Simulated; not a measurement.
# SrTiO3: the cell at several levels of theory, part 2 of 3

Plane waves. Earlier steps stand in the parts before.

**3. r2SCAN: cell and atoms**

Start: the result of step 2.

input.yaml

```yaml
crystal:
  lattice:
    - [-2.7776488016, 2.7776488016, 3.9464071333]
    - [2.7776488016, -2.7776488016, 3.9464071333]
    - [2.7776488016, 2.7776488016, -3.9464071333]
  atoms:
    - { symbol: Sr, position: [0.75, 0.25, 0.5] }
    - { symbol: Sr, position: [0.25, 0.75, 0.5] }
    - { symbol: Ti, position: [0.0, 0.0, 0.0] }
    - { symbol: Ti, position: [0.5, 0.5, 0.0] }
    - { symbol: O, position: [0.2282666923, 0.7282666923, 0.9565333846] }
    - { symbol: O, position: [0.7282666923, 0.7717333077, 0.5] }
    - { symbol: O, position: [0.2717333077, 0.2282666923, 0.5] }
    - { symbol: O, position: [0.75, 0.75, 0.0] }
    - { symbol: O, position: [0.7717333077, 0.2717333077, 0.0434666154] }
    - { symbol: O, position: [0.25, 0.25, 0.0] }
kpoints:
  mp_grid: { grid: [6, 6, 6] }
hamiltonian:
  xc: r2scan
scf:
  occupations: { method: fermi_dirac, width: 0.02 }
relax:
  f_tol: 0.005
  cell: {}
```

The run is started by

```bash
$ dft run input.yaml --threads 4 --pin off --max-ram 6451MiB --backend cpu --events-out ev --progress --plain --runs-dir out
```

Log:

```text
Warning: RAYON_NUM_THREADS=4 ignored (pool sized by the plan → 4); use --threads N
Engine: dft, aarch64-unknown-linux-gnu
Pseudopotentials: kind: paw
Pseudopotential: Sr, paw, valence charge 10, recommended cutoff 500 eV (meta_gga), Sr.paw
Pseudopotential: Ti, paw, valence charge 12, recommended cutoff 500 eV (meta_gga), Ti.paw
Pseudopotential: O, paw, valence charge 6, recommended cutoff 500 eV (meta_gga), O.paw
Functional definition: r2SCAN
  parameter k0 = 0.174
  parameter k1 = 0.065
  parameter a1 = 4.9479
  exchange = r2scan_x(k0 = k0, k1 = k1, a1 = a1)
  correlation = r2scan_c
Crystal: 10 atoms, lattice volume = 121.791 Å³
Basis set: ecut = 500 eV, 3119 PW (Γ), exchange–correlation on 180×180×180 points (64 copies of the dense FFT grid, shifted against one another)
Bands: 50, of which v1, the nominal top of the filled ones, is band 40 counted from 1 (39 counted from 0)
Symmetry: 16 space group operations
Space group: I4/mcm (ITA 140), of the structure as read, at distance tolerance 5.0e-5 Å
k-points: 30 of 216
Non-local potential: Sr, projectors of the file, l = 0: 3, l = 1: 2, l = 2: 2
Non-local potential: Ti, projectors of the file, l = 0: 3, l = 1: 2, l = 2: 3, l = 3: 1
Non-local potential: O, projectors of the file, l = 0: 2, l = 1: 2, l = 2: 1
PAW form: soft (Blöchl's): semilocal exchange-correlation on the pseudo side does not see the compensation charge
PAW frozen core: Sr, regenerated for the run's functional (the file was generated under x = pbe(κ = 0.804, μ = 0.2195149727645171), c = pbe(β = 0.06672455060314922))
PAW frozen core: Ti, regenerated for the run's functional (the file was generated under x = pbe(κ = 0.804, μ = 0.2195149727645171), c = pbe(β = 0.06672455060314922))
PAW frozen core: O, regenerated for the run's functional (the file was generated under x = pbe(κ = 0.804, μ = 0.2195149727645171), c = pbe(β = 0.06672455060314922))
PAW one-centre angular grid: Sr, 302 points (default); XC on 160 Gauss nodes
PAW one-centre angular grid: Ti, 590 points (default); XC on 160 Gauss nodes
PAW one-centre angular grid: O, 302 points (default); XC on 160 Gauss nodes
Initial density: superposition of atomic densities (neutral atoms: chi_scale 0, normalization atom), corrected by the library's trained network
Initial wavefunctions: pseudopotential atomic-orbital guess
Functional: x = r2scan, c = r2scan; τ floored in thin density (d = 2e-4 eV/Å³)
SCF iter   1: F=—  HF=-15549.223900 eV  |F-HF|=—  |Δ(HF+E_count)|=         —  Δρ=2.03e-2  dr2=6.20e-1  dr2_τ=4.81e-1  ethr=1.77e-3  ⟨swp⟩=8.0  Hψ=6908  notcnv=0  defer=7
preconditioner: auto → Resta (q_TF=auto, 2.544 Å⁻¹)  ε∞=5.0  [insulator: Δε(μ)=2.778 eV  Ē_g=13.078 eV  σ=0.020 eV  W_gap=1.00  n_scr=26 (ndim 8)  ℏωp=26.1 eV  f_vac=0.000  D(μ)=0.00/eV (n_scr^D=0)  ε∞_Penn≈5.0]
SCF iter   2: F=—  HF=-15549.419418 eV  |F-HF|=—  |Δ(HF+E_count)|=   1.96e-1  Δρ=9.44e-3  dr2=5.18e-2  dr2_τ=2.99e-2  ethr=7.75e-4  ⟨swp⟩=3.2  Hψ=3287  notcnv=0  defer=72
SCF iter   3: F=—  HF=-15549.414045 eV  |F-HF|=—  |Δ(HF+E_count)|=   5.37e-3  Δρ=3.47e-3  dr2=8.07e-3  dr2_τ=7.71e-4  ethr=6.47e-5  ⟨swp⟩=3.0  Hψ=2516  notcnv=0  defer=42
automatic band count: iteration 3 solves 49 bands in place of 50: the levels show a gap, and the empty bands left out lie too high to hold charge; the band table lists the bands solved (type scf.n_extra_bands for more)
SCF iter   4: F=—  HF=-15549.413824 eV  |F-HF|=—  |Δ(HF+E_count)|=   2.21e-4  Δρ=1.24e-3  dr2=1.11e-3  dr2_τ=2.11e-4  ethr=1.01e-5  ⟨swp⟩=2.0  Hψ=2202  notcnv=0  defer=42
SCF iter   5: F=—  HF=-15549.413701 eV  |F-HF|=—  |Δ(HF+E_count)|=   1.24e-4  Δρ=2.42e-4  dr2=5.08e-5  dr2_τ=4.45e-6  ethr=1.39e-6  ⟨swp⟩=2.5  Hψ=2151  notcnv=0  defer=42
SCF iter   6: F=—  HF=-15549.413877 eV  |F-HF|=—  |Δ(HF+E_count)|=   1.77e-4  Δρ=6.25e-5  dr2=5.28e-6  dr2_τ=4.96e-7  ethr=6.34e-8  ⟨swp⟩=2.4  Hψ=2461  notcnv=0  defer=42
SCF iter   7: F=—  HF=-15549.413877 eV  |F-HF|=—  |Δ(HF+E_count)|=   4.27e-7  Δρ=2.64e-5  dr2=6.81e-7  dr2_τ=9.66e-8  ethr=6.60e-9  ⟨swp⟩=2.0  Hψ=2188  notcnv=0  defer=42
SCF iter   8: F=—  HF=-15549.413877 eV  |F-HF|=—  |Δ(HF+E_count)|=   8.11e-8  Δρ=1.08e-5  dr2=1.56e-7  dr2_τ=9.47e-9  ethr=1.25e-10  ⟨swp⟩=5.0  Hψ=5642  notcnv=0
SCF iter   9: F=-15549.413877 eV  HF=-15549.413877 eV  |F-HF|=1.04e-9  |Δ(HF+E_count)|=   1.29e-8  Δρ=1.14e-6  dr2=1.62e-9  dr2_τ=1.98e-10  ethr=1.25e-10  ⟨swp⟩=4.0  Hψ=4539  notcnv=0
SCF 1 converged in 9 iterations: F = -15549.413877 eV  dr2 = 1.62e-9
relax step   1: F+E_penalty+E_count = -15549.41387675 eV  Δ(F+E_penalty+E_count) = +0.000e0 eV  max|allowed force component| = 2.570e-2 eV/Å  Δτ_max = 0.0000 Å  P = -4.051 GPa  Ω = 121.791 Å³  (9 SCF iters, dr2 threshold 1.00e-7 eV, accepted)
Crystal: 10 atoms, lattice volume = 119.138 Å³
Basis set: ecut = 500 eV, 3015 PW (Γ), exchange–correlation on 180×180×180 points (64 copies of the dense FFT grid, shifted against one another)
Initial density: handed on by an earlier stage of this run
Initial wavefunctions: those handed on with the density
iter 1 solved again at ethr=6.40e-6 eV; its pass at ethr=3.10e-3 eV (dr2=5.12e-3 eV) is discarded
SCF iter   1: F=—  HF=-15549.421801 eV  |F-HF|=—  |Δ(HF+E_count)|=         —  Δρ=2.46e-3  dr2=5.44e-3  dr2_τ=3.09e-2  ethr=6.40e-6  ⟨swp⟩=2.2  Hψ=8619  notcnv=0
automatic band count: iteration 1 solves 48 bands in place of 50: the levels show a gap, and the empty bands left out lie too high to hold charge; the band table lists the bands solved (type scf.n_extra_bands for more)
preconditioner: auto → Resta (q_TF=auto, 2.553 Å⁻¹)  ε∞=5.6  [insulator: Δε(μ)=2.364 eV  Ē_g=12.239 eV  σ=0.020 eV  W_gap=1.00  n_scr=26 (ndim 8)  ℏωp=26.4 eV  f_vac=0.000  D(μ)=0.00/eV (n_scr^D=0)  ε∞_Penn≈5.6]
SCF iter   2: F=—  HF=-15549.449633 eV  |F-HF|=—  |Δ(HF+E_count)|=   2.78e-2  Δρ=8.86e-4  dr2=5.99e-4  dr2_τ=1.87e-4  ethr=6.40e-6  ⟨swp⟩=2.0  Hψ=2880  notcnv=0
SCF iter   3: F=—  HF=-15549.449866 eV  |F-HF|=—  |Δ(HF+E_count)|=   2.33e-4  Δρ=4.69e-4  dr2=1.73e-4  dr2_τ=1.48e-5  ethr=7.48e-7  ⟨swp⟩=2.0  Hψ=2197  notcnv=0
SCF iter   4: F=—  HF=-15549.449895 eV  |F-HF|=—  |Δ(HF+E_count)|=   2.94e-5  Δρ=1.33e-4  dr2=1.66e-5  dr2_τ=2.12e-6  ethr=2.16e-7  ⟨swp⟩=2.0  Hψ=1989  notcnv=0
SCF iter   5: F=—  HF=-15549.449897 eV  |F-HF|=—  |Δ(HF+E_count)|=   2.12e-6  Δρ=3.72e-5  dr2=1.32e-6  dr2_τ=1.39e-7  ethr=2.08e-8  ⟨swp⟩=2.7  Hψ=2519  notcnv=0
SCF iter   6: F=-15549.449898 eV  HF=-15549.449898 eV  |F-HF|=2.29e-8  |Δ(HF+E_count)|=   2.32e-7  Δρ=9.05e-6  dr2=7.36e-8  dr2_τ=1.00e-8  ethr=1.25e-9  ⟨swp⟩=4.0  Hψ=4876  notcnv=0
SCF 2 converged in 6 iterations: F = -15549.449898 eV  dr2 = 7.36e-8
relax step   2: F+E_penalty+E_count = -15549.44989756 eV  Δ(F+E_penalty+E_count) = -3.602e-2 eV  max|allowed force component| = 1.720e-2 eV/Å  Δτ_max = 0.0013 Å  P = -0.094 GPa  Ω = 119.138 Å³  energy of the carried Pulay correction = +1.197e-3 eV  (6 SCF iters, dr2 threshold 1.00e-6 eV, accepted)
Crystal: 10 atoms, lattice volume = 119.090 Å³
Basis set: ecut = 500 eV, 3007 PW (Γ), exchange–correlation on 180×180×180 points (64 copies of the dense FFT grid, shifted against one another)
iter 1 solved again at ethr=8.52e-8 eV; its pass at ethr=3.10e-3 eV (dr2=6.82e-5 eV) is discarded
SCF iter   1: F=—  HF=-15549.450208 eV  |F-HF|=—  |Δ(HF+E_count)|=         —  Δρ=3.41e-4  dr2=7.02e-5  dr2_τ=3.21e-3  ethr=8.52e-8  ⟨swp⟩=2.5  Hψ=6642  notcnv=0
automatic band count: iteration 1 solves 48 bands in place of 50: the levels show a gap, and the empty bands left out lie too high to hold charge; the band table lists the bands solved (type scf.n_extra_bands for more)
preconditioner: auto → Resta (q_TF=auto, 2.553 Å⁻¹)  ε∞=5.7  [insulator: Δε(μ)=2.339 eV  Ē_g=12.222 eV  σ=0.020 eV  W_gap=1.00  n_scr=26 (ndim 8)  ℏωp=26.4 eV  f_vac=0.000  D(μ)=0.00/eV (n_scr^D=0)  ε∞_Penn≈5.7]
SCF iter   2: F=—  HF=-15549.450163 eV  |F-HF|=—  |Δ(HF+E_count)|=   4.50e-5  Δρ=1.76e-4  dr2=2.75e-5  dr2_τ=2.49e-6  ethr=8.52e-8  ⟨swp⟩=2.0  Hψ=2340  notcnv=0
SCF iter   3: F=—  HF=-15549.450321 eV  |F-HF|=—  |Δ(HF+E_count)|=   1.57e-4  Δρ=5.43e-5  dr2=1.87e-6  dr2_τ=5.89e-7  ethr=3.44e-8  ⟨swp⟩=2.2  Hψ=2096  notcnv=0
SCF iter   4: F=—  HF=-15549.450323 eV  |F-HF|=—  |Δ(HF+E_count)|=   2.63e-6  Δρ=2.23e-5  dr2=3.17e-7  dr2_τ=4.64e-8  ethr=2.34e-9  ⟨swp⟩=2.0  Hψ=2337  notcnv=0
SCF iter   5: F=—  HF=-15549.450324 eV  |F-HF|=—  |Δ(HF+E_count)|=   2.27e-7  Δρ=1.28e-5  dr2=1.23e-7  dr2_τ=1.73e-8  ethr=3.96e-10  ⟨swp⟩=2.0  Hψ=2272  notcnv=0
SCF iter   6: F=-15549.450324 eV  HF=-15549.450324 eV  |F-HF|=7.35e-9  |Δ(HF+E_count)|=   5.72e-8  Δρ=3.00e-6  dr2=9.91e-9  dr2_τ=1.06e-9  ethr=4.49e-11  ⟨swp⟩=3.0  Hψ=6056  notcnv=0
SCF 3 converged in 6 iterations: F = -15549.450324 eV  dr2 = 9.91e-9
relax step   3: F+E_penalty+E_count = -15549.45032359 eV  Δ(F+E_penalty+E_count) = -4.260e-4 eV  max|allowed force component| = 1.442e-2 eV/Å  Δτ_max = 0.0044 Å  P = -0.003 GPa  Ω = 119.090 Å³  energy of the carried Pulay correction = +1.219e-3 eV  (6 SCF iters, dr2 threshold 3.59e-8 eV, accepted)
Crystal: 10 atoms, lattice volume = 119.104 Å³
iter 1 solved again at ethr=2.62e-6 eV; its pass at ethr=3.10e-3 eV (dr2=2.09e-3 eV) is discarded
SCF iter   1: F=—  HF=-15549.452240 eV  |F-HF|=—  |Δ(HF+E_count)|=         —  Δρ=1.91e-3  dr2=2.17e-3  dr2_τ=1.01e-1  ethr=2.62e-6  ⟨swp⟩=2.4  Hψ=6847  notcnv=0
automatic band count: iteration 1 solves 48 bands in place of 50: the levels show a gap, and the empty bands left out lie too high to hold charge; the band table lists the bands solved (type scf.n_extra_bands for more)
preconditioner: auto → Resta (q_TF=auto, 2.553 Å⁻¹)  ε∞=5.6  [insulator: Δε(μ)=2.315 eV  Ē_g=12.231 eV  σ=0.020 eV  W_gap=1.00  n_scr=26 (ndim 8)  ℏωp=26.4 eV  f_vac=0.000  D(μ)=0.00/eV (n_scr^D=0)  ε∞_Penn≈5.6]
SCF iter   2: F=—  HF=-15549.451248 eV  |F-HF|=—  |Δ(HF+E_count)|=   9.92e-4  Δρ=9.84e-4  dr2=8.32e-4  dr2_τ=7.85e-5  ethr=2.62e-6  ⟨swp⟩=2.0  Hψ=2576  notcnv=0
SCF iter   3: F=—  HF=-15549.451258 eV  |F-HF|=—  |Δ(HF+E_count)|=   1.04e-5  Δρ=3.09e-4  dr2=6.43e-5  dr2_τ=1.70e-5  ethr=1.04e-6  ⟨swp⟩=2.3  Hψ=2151  notcnv=0
SCF iter   4: F=—  HF=-15549.451333 eV  |F-HF|=—  |Δ(HF+E_count)|=   7.42e-5  Δρ=1.40e-4  dr2=1.39e-5  dr2_τ=2.04e-6  ethr=8.04e-8  ⟨swp⟩=2.0  Hψ=2304  notcnv=0
SCF iter   5: F=—  HF=-15549.451345 eV  |F-HF|=—  |Δ(HF+E_count)|=   1.21e-5  Δρ=8.31e-5  dr2=4.42e-6  dr2_τ=6.09e-7  ethr=1.73e-8  ⟨swp⟩=2.0  Hψ=1942  notcnv=0
SCF iter   6: F=—  HF=-15549.451511 eV  |F-HF|=—  |Δ(HF+E_count)|=   1.67e-4  Δρ=2.26e-5  dr2=2.63e-7  dr2_τ=4.65e-8  ethr=5.53e-9  ⟨swp⟩=2.0  Hψ=2340  notcnv=0
SCF iter   7: F=—  HF=-15549.451511 eV  |F-HF|=—  |Δ(HF+E_count)|=   7.87e-8  Δρ=1.37e-5  dr2=9.71e-8  dr2_τ=1.17e-8  ethr=3.29e-10  ⟨swp⟩=2.0  Hψ=2254  notcnv=0
SCF iter   8: F=—  HF=-15549.451511 eV  |F-HF|=—  |Δ(HF+E_count)|=   6.53e-8  Δρ=4.37e-6  dr2=1.39e-8  dr2_τ=2.00e-9  ethr=1.21e-10  ⟨swp⟩=2.0  Hψ=2234  notcnv=0
SCF iter   9: F=-15549.451511 eV  HF=-15549.451511 eV  |F-HF|=3.91e-10  |Δ(HF+E_count)|=   1.14e-9  Δρ=1.08e-6  dr2=8.04e-10  dr2_τ=1.29e-10  ethr=1.62e-11  ⟨swp⟩=4.3  Hψ=4880  notcnv=0
SCF 4 converged in 9 iterations: F = -15549.451511 eV  dr2 = 8.04e-10
relax step   4: F+E_penalty+E_count = -15549.45151141 eV  Δ(F+E_penalty+E_count) = -1.188e-3 eV  max|allowed force component| = 3.290e-3 eV/Å  Δτ_max = 0.0248 Å  P = +0.052 GPa  Ω = 119.104 Å³  energy of the carried Pulay correction = +1.213e-3 eV  (9 SCF iters, dr2 threshold 1.30e-8 eV, accepted)
Crystal: 10 atoms, lattice volume = 119.155 Å³
iter 1 solved again at ethr=4.17e-7 eV; its pass at ethr=3.10e-3 eV (dr2=3.33e-4 eV) is discarded
SCF iter   1: F=—  HF=-15549.451591 eV  |F-HF|=—  |Δ(HF+E_count)|=         —  Δρ=7.78e-4  dr2=3.43e-4  dr2_τ=1.67e-2  ethr=4.17e-7  ⟨swp⟩=2.7  Hψ=7062  notcnv=0
automatic band count: iteration 1 solves 48 bands in place of 50: the levels show a gap, and the empty bands left out lie too high to hold charge; the band table lists the bands solved (type scf.n_extra_bands for more)
preconditioner: auto → Resta (q_TF=auto, 2.553 Å⁻¹)  ε∞=5.6  [insulator: Δε(μ)=2.309 eV  Ē_g=12.240 eV  σ=0.020 eV  W_gap=1.00  n_scr=26 (ndim 8)  ℏωp=26.3 eV  f_vac=0.000  D(μ)=0.00/eV (n_scr^D=0)  ε∞_Penn≈5.6]
SCF iter   2: F=—  HF=-15549.451448 eV  |F-HF|=—  |Δ(HF+E_count)|=   1.44e-4  Δρ=4.04e-4  dr2=1.37e-4  dr2_τ=1.30e-5  ethr=4.17e-7  ⟨swp⟩=2.0  Hψ=2447  notcnv=0
SCF iter   3: F=—  HF=-15549.451452 eV  |F-HF|=—  |Δ(HF+E_count)|=   4.02e-6  Δρ=1.40e-4  dr2=1.44e-5  dr2_τ=3.59e-6  ethr=1.72e-7  ⟨swp⟩=2.3  Hψ=2166  notcnv=0
SCF iter   4: F=—  HF=-15549.451623 eV  |F-HF|=—  |Δ(HF+E_count)|=   1.71e-4  Δρ=7.23e-5  dr2=4.36e-6  dr2_τ=6.57e-7  ethr=1.80e-8  ⟨swp⟩=2.0  Hψ=2320  notcnv=0
SCF iter   5: F=—  HF=-15549.451623 eV  |F-HF|=—  |Δ(HF+E_count)|=   4.43e-7  Δρ=3.80e-5  dr2=8.31e-7  dr2_τ=1.30e-7  ethr=5.45e-9  ⟨swp⟩=2.1  Hψ=1933  notcnv=0
SCF iter   6: F=—  HF=-15549.451624 eV  |F-HF|=—  |Δ(HF+E_count)|=   9.50e-7  Δρ=1.98e-5  dr2=2.25e-7  dr2_τ=3.06e-8  ethr=1.04e-9  ⟨swp⟩=2.0  Hψ=2340  notcnv=0
SCF iter   7: F=—  HF=-15549.451624 eV  |F-HF|=—  |Δ(HF+E_count)|=   8.28e-8  Δρ=1.17e-5  dr2=7.05e-8  dr2_τ=7.16e-9  ethr=2.81e-10  ⟨swp⟩=2.0  Hψ=1911  notcnv=0
SCF iter   8: F=-15549.451624 eV  HF=-15549.451624 eV  |F-HF|=2.02e-10  |Δ(HF+E_count)|=   3.17e-8  Δρ=3.72e-6  dr2=8.39e-9  dr2_τ=9.44e-10  ethr=2.06e-11  ⟨swp⟩=3.0  Hψ=5614  notcnv=0
SCF 5 converged in 8 iterations: F = -15549.451624 eV  dr2 = 8.39e-9
relax step   5: F+E_penalty+E_count = -15549.45162438 eV  Δ(F+E_penalty+E_count) = -1.130e-4 eV  max|allowed force component| = 6.502e-4 eV/Å  Δτ_max = 0.0101 Å  P = -0.000 GPa  Ω = 119.155 Å³  energy of the carried Pulay correction = +1.190e-3 eV  (8 SCF iters, dr2 threshold 1.64e-8 eV, accepted)
Initial wavefunctions: pseudopotential atomic-orbital guess (no wavefunctions were taken with the density)
iter 1 solved again at ethr=3.90e-7 eV; its pass at ethr=3.10e-3 eV (dr2=3.12e-4 eV) is discarded
SCF iter   1: F=—  HF=-15549.450224 eV  |F-HF|=—  |Δ(HF+E_count)|=         —  Δρ=6.27e-5  dr2=4.62e-7  dr2_τ=2.51e-6  ethr=3.90e-7  ⟨swp⟩=4.2  Hψ=11222  notcnv=0
preconditioner: auto → Resta (q_TF=auto, 2.553 Å⁻¹)  ε∞=5.2  [insulator: Δε(μ)=2.311 eV  Ē_g=12.852 eV  σ=0.020 eV  W_gap=1.00  n_scr=26 (ndim 8)  ℏωp=26.3 eV  f_vac=0.000  D(μ)=0.00/eV (n_scr^D=0)  ε∞_Penn≈5.2]
SCF iter   2: F=—  HF=-15549.450391 eV  |F-HF|=—  |Δ(HF+E_count)|=   1.67e-4  Δρ=3.28e-5  dr2=1.22e-7  dr2_τ=1.63e-7  ethr=5.77e-10  ⟨swp⟩=2.9  Hψ=2922  notcnv=0
SCF iter   3: F=—  HF=-15549.450391 eV  |F-HF|=—  |Δ(HF+E_count)|=   2.66e-7  Δρ=4.40e-6  dr2=1.71e-8  dr2_τ=3.11e-9  ethr=1.52e-10  ⟨swp⟩=2.0  Hψ=2400  notcnv=0
SCF iter   4: F=—  HF=-15549.450391 eV  |F-HF|=—  |Δ(HF+E_count)|=   2.42e-9  Δρ=1.22e-6  dr2=9.25e-10  dr2_τ=3.43e-10  ethr=2.14e-11  ⟨swp⟩=2.0  Hψ=2223  notcnv=0
SCF iter   5: F=-15549.450391 eV  HF=-15549.450391 eV  |F-HF|=2.18e-11  |Δ(HF+E_count)|=  2.09e-10  Δρ=3.28e-7  dr2=9.29e-11  dr2_τ=1.53e-11  ethr=1.00e-12  ⟨swp⟩=4.0  Hψ=6929  notcnv=0
SCF 6 converged in 5 iterations: F = -15549.450391 eV  dr2 = 9.29e-11
relax step   6: F+E_penalty+E_count = -15549.45039106 eV  Δ(F+E_penalty+E_count) = +1.233e-3 eV  max|allowed force component| = 6.792e-4 eV/Å  Δτ_max = 0.0000 Å  P = +0.007 GPa  Ω = 119.155 Å³  stress off target by 7.27e-3 GPa  SCF on the basis re-selected at this cell (its energy is not comparable with the rows above)  (5 SCF iters)
basis re-selected at this cell: Δ(F+E_penalty+E_count) = +1.233e-3 eV, ΔP = +0.007 GPa vs the last step (what re-selecting the basis moved, of the pressure what is left beyond the Pulay correction that the steps carried, after the strain that the cell walked since its last selection, with what the two solves' SCF thresholds leave and, on support functions, any second-order correction that the steps lacked; it is no measure of the basis error at this ecutwfc). This SCF's stress stands 7.27e-3 GPa from its target on what of the cell is left free (relax.cell.stress_tol is 5.00e-2 GPa) and its largest allowed force component is 6.79e-4 eV/Å (relax.f_tol is 5.00e-3 eV/Å): within both
SCF converged after 5 iterations
Free energy (F): -15549.450391 eV
Harris-Foulkes:  -15549.450391 eV  (|F-HF|=2.18e-11)
Internal energy: -15549.450391 eV  (E = F + TS)
E sigma→0 (E₀):  -15549.450391 eV
Fermi energy:    10.755823 eV
--- Per-component energies (eV) ---
  E_band       = -483.533065
  E_kinetic    = 2103.557234
  E_local      = -4756.178693  (includes V_loc(G=0)·N_el)
  E_nonlocal   = 688.902703
  E_hartree    = 1662.923175
  E_xc         = -963.272451
  E_vxc        = -1268.698138  (∫ρ·V_xc dr)
  E_paw        = -8498.637878  (= ΣΔE_a)
  E_vpaw       = -655.163288  (= ΣTr[D̂ρ^β])
  E_aug_tail   = 0.006840  (compensation charges beyond the density's cutoff)
  E_vtau       = 78.193715  (kinetic-family band-sum trace: ∫τ·v_τ [+ j·A + Jᵃ·Aᵃ] dr)
  E_ewald      = -5785.760690
  E_core_change = -0.990633  (= ΣΔE_core)
  E_smearing   = -0.000000  (= −TS)
  E_closure    = -0.000000  (closes the sum)
  Σ components = -15549.450391   (vs F -15549.450391, Δ=0.00e0)
--- Forces (eV/Å), atoms counted from 1 ---
  atom   1  Sr     0.00000000     0.00000000     0.00000000
  atom   2  Sr     0.00000000     0.00000000    -0.00000000
  atom   3  Ti    -0.00000000    -0.00000000     0.00000000
  atom   4  Ti    -0.00000000    -0.00000000    -0.00000000
  atom   5  O      0.00067921     0.00067921    -0.00000000
  atom   6  O     -0.00067921     0.00067921     0.00000000
  atom   7  O      0.00067921    -0.00067921    -0.00000000
  atom   8  O     -0.00000000     0.00000000    -0.00000000
  atom   9  O     -0.00067921    -0.00067921     0.00000000
  atom  10  O     -0.00000000     0.00000000     0.00000000
  max |Σ_I F_I| component: 8.02e-18 eV/Å
--- Stress (GPa, compression-positive) ---
        0.007275       0.000000       0.000000
        0.000000       0.007275      -0.000000
        0.000000       0.000000       0.005122
  P = ⅓ Tr σ = 0.0066 GPa (0.066 kbar)
--- Relaxed structure (5 steps of the walk, 5 accepted, 1 SCFs on fresh bases) ---
  F+E_penalty+E_count = -15549.45039106 eV   max|allowed force component| = 6.792e-4 eV/Å   (the final SCF, on the basis selected at the relaxed cell)
  cell:  # Å, volume = 119.1548 Å³
    - [-2.7589058476208943, 2.7589058476208943, 3.9136114100226203]
    - [2.7589058476208943, -2.7589058476208943, 3.9136114100226203]
    - [2.7589058476208943, 2.7589058476208943, -3.9136114100226203]
  atoms:
    - { symbol: Sr, position: [0.75, 0.25000000000000006, 0.5] }
    - { symbol: Sr, position: [0.25000000000000006, 0.75, 0.5] }
    - { symbol: Ti, position: [-1.0929265360007836e-19, -4.8791363214320514e-20, -1.5808401681439885e-19] }
    - { symbol: Ti, position: [0.5000000000000001, 0.5000000000000001, -1.580840168143987e-19] }
    - { symbol: O, position: [0.23309927223874385, 0.7330992722387438, 0.9661985444774879] }
    - { symbol: O, position: [0.733099272238744, 0.7669007277612563, 0.5] }
    - { symbol: O, position: [0.26690072776125606, 0.23309927223874388, 0.5] }
    - { symbol: O, position: [0.7500000000000001, 0.7500000000000001, -1.580840168143988e-19] }
    - { symbol: O, position: [0.7669007277612563, 0.26690072776125623, 0.033801455522512236] }
    - { symbol: O, position: [0.25000000000000006, 0.25000000000000006, -1.5808401681439885e-19] }
```

Wall time 26 s (4 threads of Arm Neoverse V2, shared host); peak memory 0.95 GiB.

Ionic steps:

| step | energy change (meV/atom) | largest force (eV/Å) | pressure (GPa) | volume (Å³/atom) |
| --- | --- | --- | --- | --- |
| 1 | 0.0 | 0.0257 | -4.05 | 12.179 |
| 2 | -3.6 | 0.0172 | -0.09 | 11.914 |
| 3 | -3.6 | 0.0144 | 0.00 | 11.909 |
| 4 | -3.8 | 0.0033 | 0.05 | 11.910 |
| 5 | -3.8 | 0.0006 | 0.00 | 11.915 |
| 6 | -3.7 | 0.0007 | 0.01 | 11.915 |

Step 6 solves the same cell on a plane-wave basis chosen anew, so the energy can jump there without a move.

The table lists every geometry solved, with passes on a fresh basis, whose energies don't compare exactly with the rows above.

|  | before | after | change |
| --- | --- | --- | --- |
| a (Å) | 5.555 | 5.518 | -0.67 % |
| c (Å) | 7.893 | 7.827 | -0.83 % |
| volume (Å³/atom) | 12.179 | 11.915 | -2.16 % |
| shortest distance (Å) | 1.972 | 1.955 | -0.82 % |
| space group | I4/mcm | I4/mcm | same |

(Continued in part 3 of 3.)
